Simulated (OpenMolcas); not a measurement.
# Cm⁶⁺ among point charges: CASSCF levels and susceptibility, part 2 of 2

Aim: the splitting of the states of Cm⁶⁺ in the field of 6 point charges, its lowest levels with spin-orbit coupling and its magnetic susceptibility.

OpenMolcas 26.06; ANO-RCC-VDZP, DKH2, active space 4 electrons in 7 orbitals (5f), orbitals: highest spin of each parity. Surroundings: 6 point charges of -1 e arranged as a trigonal antiprism (D3d), 2.42 Å from the ion, with a polar angle of 52.6° against the regular 54.74°. Earlier steps stand in the parts before.

### 6 RASSI: spin-orbit coupling between the states

Input file a.inp:

```
&RASSI
NrOfJobIphs=3 35 103 31
1 2 3 4 5 6 7 8 9 10 11 12 13 14 15 16 17 18 19 20 21 22 23 24 25 26 27
28 29 30 31 32 33 34 35
1 2 3 4 5 6 7 8 9 10 11 12 13 14 15 16 17 18 19 20 21 22 23 24 25 26 27
28 29 30 31 32 33 34 35 36 37 38 39 40 41 42 43 44 45 46 47 48 49 50 51
52 53 54 55 56 57 58 59 60 61 62 63 64 65 66 67 68 69 70 71 72 73 74 75
76 77 78 79 80 81 82 83 84 85 86 87 88 89 90 91 92 93 94 95 96 97 98 99
100 101 102 103
1 2 3 4 5 6 7 8 9 10 11 12 13 14 15 16 17 18 19 20 21 22 23 24 25 26 27
28 29 30 31
IphNames
JOB001
JOB002
JOB003
EJob
SpinOrbit
DIPRint=1.0
SOCoupling=1000.0
Subsets=2
Property=9
'ANGMOM' 1 'ANGMOM' 2 'ANGMOM' 3 'MLTPL  1' 1 'MLTPL  1' 2 'MLTPL  1' 3
'AMFI' 1 'AMFI' 2 'AMFI' 3
SOProperty=3
'ANGMOM' 1 'ANGMOM' 2 'ANGMOM' 3
```

The run is started by

```bash
> OMP_NUM_THREADS=1 MOLCAS_MEM=2252 MOLCAS_PROJECT=a pymolcas a.inp > a.log
```

Output:

```text
SPIN-FREE ENERGIES:
  (Shifted by EMIN (a.u.) =     -31191.8474035584)

 SF State       Relative EMIN(au)   Rel lowest level(eV)    D:o, cm**(-1)      L_eff

     1             0.0000000000        0.0000000000              0.0000         6.0
     2             0.0001006113        0.0027377732             22.0816         6.0
     3             0.0001006113        0.0027377732             22.0816         6.0
     4             0.0002849397        0.0077536053             62.5370         6.0
     5             0.0002849397        0.0077536053             62.5370         6.0
     6             0.0003761012        0.0102342348             82.5447         6.0
     7             0.0004105883        0.0111726780             90.1137         6.0
     8             0.0011574566        0.0314959987            254.0324         6.0
     9             0.0011574566        0.0314959987            254.0324         6.0
    10             0.0011695777        0.0318258299            256.6926         6.0
    11             0.0011815701        0.0321521598            259.3247         6.0
    12             0.0012453698        0.0338882374            273.3271         6.0
    13             0.0012453698        0.0338882374            273.3271         6.0
    14             0.0603050357        1.6409836181          13235.4255         3.0
    15             0.0608418321        1.6555905924          13353.2387         3.0
    16             0.0612945158        1.6679087436          13452.5913         3.0
    17             0.0612945158        1.6679087436          13452.5913         3.0
    18             0.0613151588        1.6684704691          13457.1219         0.1
    19             0.0618876975        1.6840500399          13582.7796         3.0
    20             0.0620007928        1.6871275205          13607.6011         3.0
    21             0.0620007928        1.6871275205          13607.6011         3.0
    36             0.0778025890        2.1171163015          17075.6946         7.0
    37             0.0778134958        2.1174130891          17078.0883         7.0
    38             0.0778371754        2.1180574432          17083.2854         7.0
    39             0.0778371754        2.1180574432          17083.2854         7.0
    40             0.0778886381        2.1194578150          17094.5801         7.0
    41             0.0778886381        2.1194578150          17094.5801         7.0
    42             0.0780713494        2.1244296437          17134.6806         7.0
    43             0.0780713494        2.1244296437          17134.6806         7.0
    44             0.0781195108        2.1257401828          17145.2508         7.0
    45             0.0782142370        2.1283178135          17166.0408         7.0
    46             0.0782960463        2.1305439587          17183.9959         7.0
    47             0.0782960463        2.1305439587          17183.9959         7.0
    48             0.0783736129        2.1326546508          17201.0198         7.0
    49             0.0783736129        2.1326546508          17201.0198         7.0
    50             0.0784006825        2.1333912544          17206.9609         7.0
    22             0.0949975352        2.5850146223          20849.5490         4.0
    23             0.0955132733        2.5990485726          20962.7405         4.0
    25             0.0955903716        2.6011465230          20979.6616         4.0
    24             0.0955903716        2.6011465230          20979.6616         4.0
Eigenvalues of complex Hamiltonian:
   -----------------------------------
  (Shifted by EMIN (a.u.) =     -31191.8474035584)

 SO State       Relative EMIN(au)   Rel lowest level(eV)    D:o, cm**(-1)     J-value

     1            -0.0872615189        0.0000000000              0.0000         3.9
     2            -0.0871134630        0.0040288051             32.4945         3.5
     3            -0.0871134629        0.0040288081             32.4945         3.5
     4            -0.0864194949        0.0229126392            184.8029         3.5
     5            -0.0864194949        0.0229126392            184.8029         3.5
     6            -0.0861434367        0.0304245644            245.3907         2.4
     7            -0.0861434367        0.0304245643            245.3907         2.4
     8            -0.0860884362        0.0319212051            257.4619         2.9
     9            -0.0859339220        0.0361257522            291.3738         3.0
    10            -0.0534311651        0.9205708229           7424.9044         4.9
    11            -0.0533575809        0.9225731518           7441.0543         4.7
    12            -0.0533575807        0.9225731566           7441.0543         4.7
    13            -0.0531687605        0.9277112151           7482.4956         4.2
    14            -0.0531687606        0.9277112127           7482.4955         4.2
    15            -0.0529084066        0.9347958057           7539.6366         4.1
    16            -0.0528124683        0.9374064218           7560.6927         2.6
    17            -0.0528124683        0.9374064202           7560.6927         2.6
    18            -0.0527963280        0.9378456198           7564.2351         4.3
    19            -0.0526906280        0.9407218647           7587.4335         3.5
    20            -0.0526906280        0.9407218654           7587.4335         3.5
    21            -0.0237743148        1.7275748321          13933.8307         5.8
    22            -0.0237342694        1.7286645221          13942.6197         5.8
    23            -0.0237342693        1.7286645249          13942.6197         5.8
    24            -0.0236277399        1.7315633367          13966.0002         5.5
    25            -0.0236277400        1.7315633353          13966.0002         5.5
    26            -0.0235262711        1.7343244443          13988.2700         4.6
    27            -0.0234679262        1.7359120903          14001.0752         4.2
    28            -0.0233457086        1.7392378010          14027.8989         3.2
    29            -0.0233261420        1.7397702336          14032.1933         3.9
    30            -0.0233112931        1.7401742936          14035.4522         4.8
    31            -0.0233112931        1.7401742927          14035.4522         4.8
    32            -0.0232616858        1.7415241766          14046.3398         3.9
    33            -0.0232616858        1.7415241763          14046.3398         3.9
    34            -0.0055716565        2.2228943977          17928.8524         1.0
    35            -0.0055716550        2.2228944389          17928.8528         1.0
    36            -0.0016641866        2.3292220695          18786.4429         6.8
    37            -0.0016475731        2.3296741469          18790.0892         6.7
    38            -0.0016475730        2.3296741486          18790.0892         6.7
    39            -0.0016000980        2.3309660084          18800.5088         6.4
    40            -0.0016000981        2.3309660078          18800.5088         6.4
    41            -0.0015554233        2.3321816711          18810.3137         5.8
Weights of the five most important spin-orbit-free states for each spin-orbit state.

 SO State  Total energy (au)           Spin-free states, spin, and weights
 -------------------------------------------------------------------------------------------------------
    1        -0.087262       1 2.0  0.2182    2 2.0  0.1891    3 2.0  0.1891    4 2.0  0.0956    5 2.0  0.0956
    2        -0.087113       2 2.0  0.2117    1 2.0  0.1223    5 2.0  0.1156    6 2.0  0.1133    4 2.0  0.1113
    3        -0.087113       3 2.0  0.2117    1 2.0  0.1223    4 2.0  0.1156    6 2.0  0.1133    5 2.0  0.1113
    4        -0.086419       8 2.0  0.1042    9 2.0  0.1035   11 2.0  0.0938    4 2.0  0.0805   10 2.0  0.0796
    5        -0.086419       9 2.0  0.1042    8 2.0  0.1035   11 2.0  0.0938    5 2.0  0.0805   10 2.0  0.0796
    6        -0.086143      10 2.0  0.1541   11 2.0  0.1420    7 2.0  0.1051   12 2.0  0.0968   13 2.0  0.0959
    7        -0.086143      10 2.0  0.1541   11 2.0  0.1420    7 2.0  0.1051   13 2.0  0.0968   12 2.0  0.0959
    8        -0.086088      13 2.0  0.1456   12 2.0  0.1456    9 2.0  0.1219    8 2.0  0.1219   11 2.0  0.0763
    9        -0.085934      12 2.0  0.1587   13 2.0  0.1587    8 2.0  0.1409    9 2.0  0.1409   10 2.0  0.0829
   10        -0.053431       4 2.0  0.2457    5 2.0  0.2457    2 2.0  0.1451    3 2.0  0.1451   52 1.0  0.0395
   11        -0.053358       1 2.0  0.1921    3 2.0  0.1303    7 2.0  0.1160    2 2.0  0.1011    6 2.0  0.0989
   12        -0.053358       1 2.0  0.1921    2 2.0  0.1303    7 2.0  0.1160    3 2.0  0.1011    6 2.0  0.0989
```

These steps took 71 s in all on 1 thread of Arm Neoverse V1, shared host.

Spin-free states, with their symmetry labels:

```
state  degeneracy  E (cm-1)  free-ion L (%)
  5A1           1         0         I (100)
   5E           2        22         I (100)
   5E           2        63         I (100)
  5A2           1        83         I (100)
  5A1           1        90         I (100)
   5E           2       254         I (100)
  5A1           1       257         I (100)
  5A2           1       259         I (100)
   5E           2       273         I (100)
  5A2           1     13235         F (100)
  5A1           1     13353          F (99)
   5E           2     13453         F (100)
  5A1           1     13457          S (99)
  5A2           1     13583         F (100)
   5E           2     13608         F (100)
  3A2           1     17076         K (100)
  3A1           1     17078         K (100)
   3E           2     17083         K (100)
   3E           2     17095         K (100)
   3E           2     17135         K (100)
  3A2           1     17145         K (100)
  3A1           1     17166         K (100)
   3E           2     17184         K (100)
   3E           2     17201         K (100)
```

With spin-orbit coupling:

```json
{"E (cm-1)": "0.0", "Degeneracy": "1", "Label": "A1", "2S+1": "5", "J": "4.00", "abs mJ (%)": "0 (85)", "g": ""}
{"E (cm-1)": "32.5", "Degeneracy": "2", "Label": "E", "2S+1": "5", "J": "4.00", "abs mJ (%)": "1 (75)", "g": "0.00 0.00 2.05"}
{"E (cm-1)": "184.8", "Degeneracy": "2", "Label": "E", "2S+1": "5", "J": "4.00", "abs mJ (%)": "2 (94)", "g": "0.00 0.00 2.18"}
{"E (cm-1)": "245.4", "Degeneracy": "2", "Label": "E", "2S+1": "5", "J": "4.00", "abs mJ (%)": "4 (73)", "g": "0.00 0.00 3.98"}
{"E (cm-1)": "257.5", "Degeneracy": "1", "Label": "A2", "2S+1": "5", "J": "4.00", "abs mJ (%)": "3 (100)", "g": ""}
{"E (cm-1)": "291.4", "Degeneracy": "1", "Label": "A1", "2S+1": "5", "J": "4.00", "abs mJ (%)": "3 (85)", "g": ""}
{"E (cm-1)": "7425", "Degeneracy": "1", "Label": "A2", "2S+1": "5", "J": "5.00", "abs mJ (%)": "0 (85)", "g": ""}
{"E (cm-1)": "7441", "Degeneracy": "2", "Label": "E", "2S+1": "5", "J": "5.00", "abs mJ (%)": "1 (83)", "g": "0.00 0.00 1.79"}
{"E (cm-1)": "7482", "Degeneracy": "2", "Label": "E", "2S+1": "5", "J": "5.00", "abs mJ (%)": "2 (73)", "g": "0.00 0.00 4.11"}
{"E (cm-1)": "7540", "Degeneracy": "1", "Label": "A1", "2S+1": "5", "J": "5.00", "abs mJ (%)": "3 (100)", "g": ""}
{"E (cm-1)": "7561", "Degeneracy": "2", "Label": "E", "2S+1": "5", "J": "5.00", "abs mJ (%)": "5 (80)", "g": "0.00 0.00 7.93"}
{"E (cm-1)": "7564", "Degeneracy": "1", "Label": "A2", "2S+1": "5", "J": "5.00", "abs mJ (%)": "3 (85)", "g": ""}
{"E (cm-1)": "7587", "Degeneracy": "2", "Label": "E", "2S+1": "5", "J": "5.00", "abs mJ (%)": "4 (88)", "g": "0.00 0.00 6.62"}
{"E (cm-1)": "13934", "Degeneracy": "1", "Label": "A1", "2S+1": "5", "J": "6.00", "abs mJ (%)": "0 (81)", "g": ""}
{"E (cm-1)": "13943", "Degeneracy": "2", "Label": "E", "2S+1": "5", "J": "6.00", "abs mJ (%)": "1 (81)", "g": "0.00 0.00 2.02"}
{"E (cm-1)": "13966", "Degeneracy": "2", "Label": "E", "2S+1": "5", "J": "6.00", "abs mJ (%)": "2 (79)", "g": "0.00 0.00 4.13"}
{"E (cm-1)": "13988", "Degeneracy": "1", "Label": "A2", "2S+1": "5", "J": "6.00", "abs mJ (%)": "3 (73)", "g": ""}
{"E (cm-1)": "14001", "Degeneracy": "1", "Label": "A1", "2S+1": "5", "J": "6.00", "abs mJ (%)": "6 (45)", "g": ""}
{"E (cm-1)": "14028", "Degeneracy": "1", "Label": "A2", "2S+1": "5", "J": "6.00", "abs mJ (%)": "6 (73)", "g": ""}
{"E (cm-1)": "14032", "Degeneracy": "1", "Label": "A1", "2S+1": "5", "J": "6.00", "abs mJ (%)": "6 (54)", "g": ""}
{"E (cm-1)": "14035", "Degeneracy": "2", "Label": "E", "2S+1": "5", "J": "6.00", "abs mJ (%)": "4 (88)", "g": "0.00 0.00 7.66"}
{"E (cm-1)": "14046", "Degeneracy": "2", "Label": "E", "2S+1": "5", "J": "6.00", "abs mJ (%)": "5 (88)", "g": "0.00 0.00 9.77"}
{"E (cm-1)": "17929", "Degeneracy": "2", "Label": "E", "2S+1": "5", "J": "2.00", "abs mJ (%)": "2 (99)", "g": "0.00 0.00 3.48"}
{"E (cm-1)": "18786", "Degeneracy": "1", "Label": "A2", "2S+1": "5", "J": "7.00", "abs mJ (%)": "0 (73)", "g": ""}
```

The table of states holds 24 of 111 computed; the rest, higher up, is left out. Principal g values are given for doublets only; a zero marks a field direction without first-order Zeeman splitting.

Powder χT (cm³ K/mol): 0.08 at 2 K, 0.19 at 5 K, 0.38 at 10 K, 0.62 at 20 K, 0.81 at 50 K, 0.92 at 100 K, 0.97 at 150 K, 1.00 at 200 K, 1.02 at 250 K, 1.03 at 300 K.

Orbitals of the lowest block (energies include the constant potential of the surroundings):

```csv
shell,space,energy (hartree),mean occupation,⟨r²⟩ (bohr²)
1s,inactive,-4727.6380,2.000,0.000203
2s,inactive,-908.3484,2.000,0.00336
2p,inactive,-751.7739,6.000,0.00305
3s,inactive,-237.2845,2.000,0.0219
3p,inactive,-193.4967,6.000,0.0237
3d,inactive,-154.4558,10.000,0.0201
4s,inactive,-65.0970,2.000,0.101
4p,inactive,-50.5182,6.000,0.117
4d,inactive,-35.5468,10.000,0.128
4f,inactive,-20.3966,14.000,0.124
5s,inactive,-16.6853,2.000,0.425
5p,inactive,-11.9319,6.000,0.531
5d,inactive,-6.6527,10.000,0.721
5f,RAS2,,4.000,1.30
6s,inactive,-3.7810,2.000,1.99
6p,inactive,-2.3767,6.000,2.57
```

### 7 Results

This closing draws on all 2 parts.

| quantity | value |
| --- | --- |
| method | CASSCF |
| spin-free ground state | 5A1, 1-fold in its orbital part |
| first state of the same spin within the active space | 5E at 22.1 cm⁻¹ |
| lowest level | 1-fold A1 |
| next level | 32.5 cm⁻¹ |
| χT at 300 K | 1.03 cm³ K/mol |
| effective moment at 300 K | 2.87 μB |

In words: The spin-free ground state (5A1) comes to 100 % from free-ion I terms and keeps the highest spin of the shell. The triplets, singlets rest on orbitals optimised for another spin in at least one step, which raises them against the optimised states. Not all states of the active space went into the spin-orbit step. High states of lower spin are left out of the spin-orbit mixing, so the order of close 5f levels may be wrong. This is an electrostatic model: the charges have no orbitals.
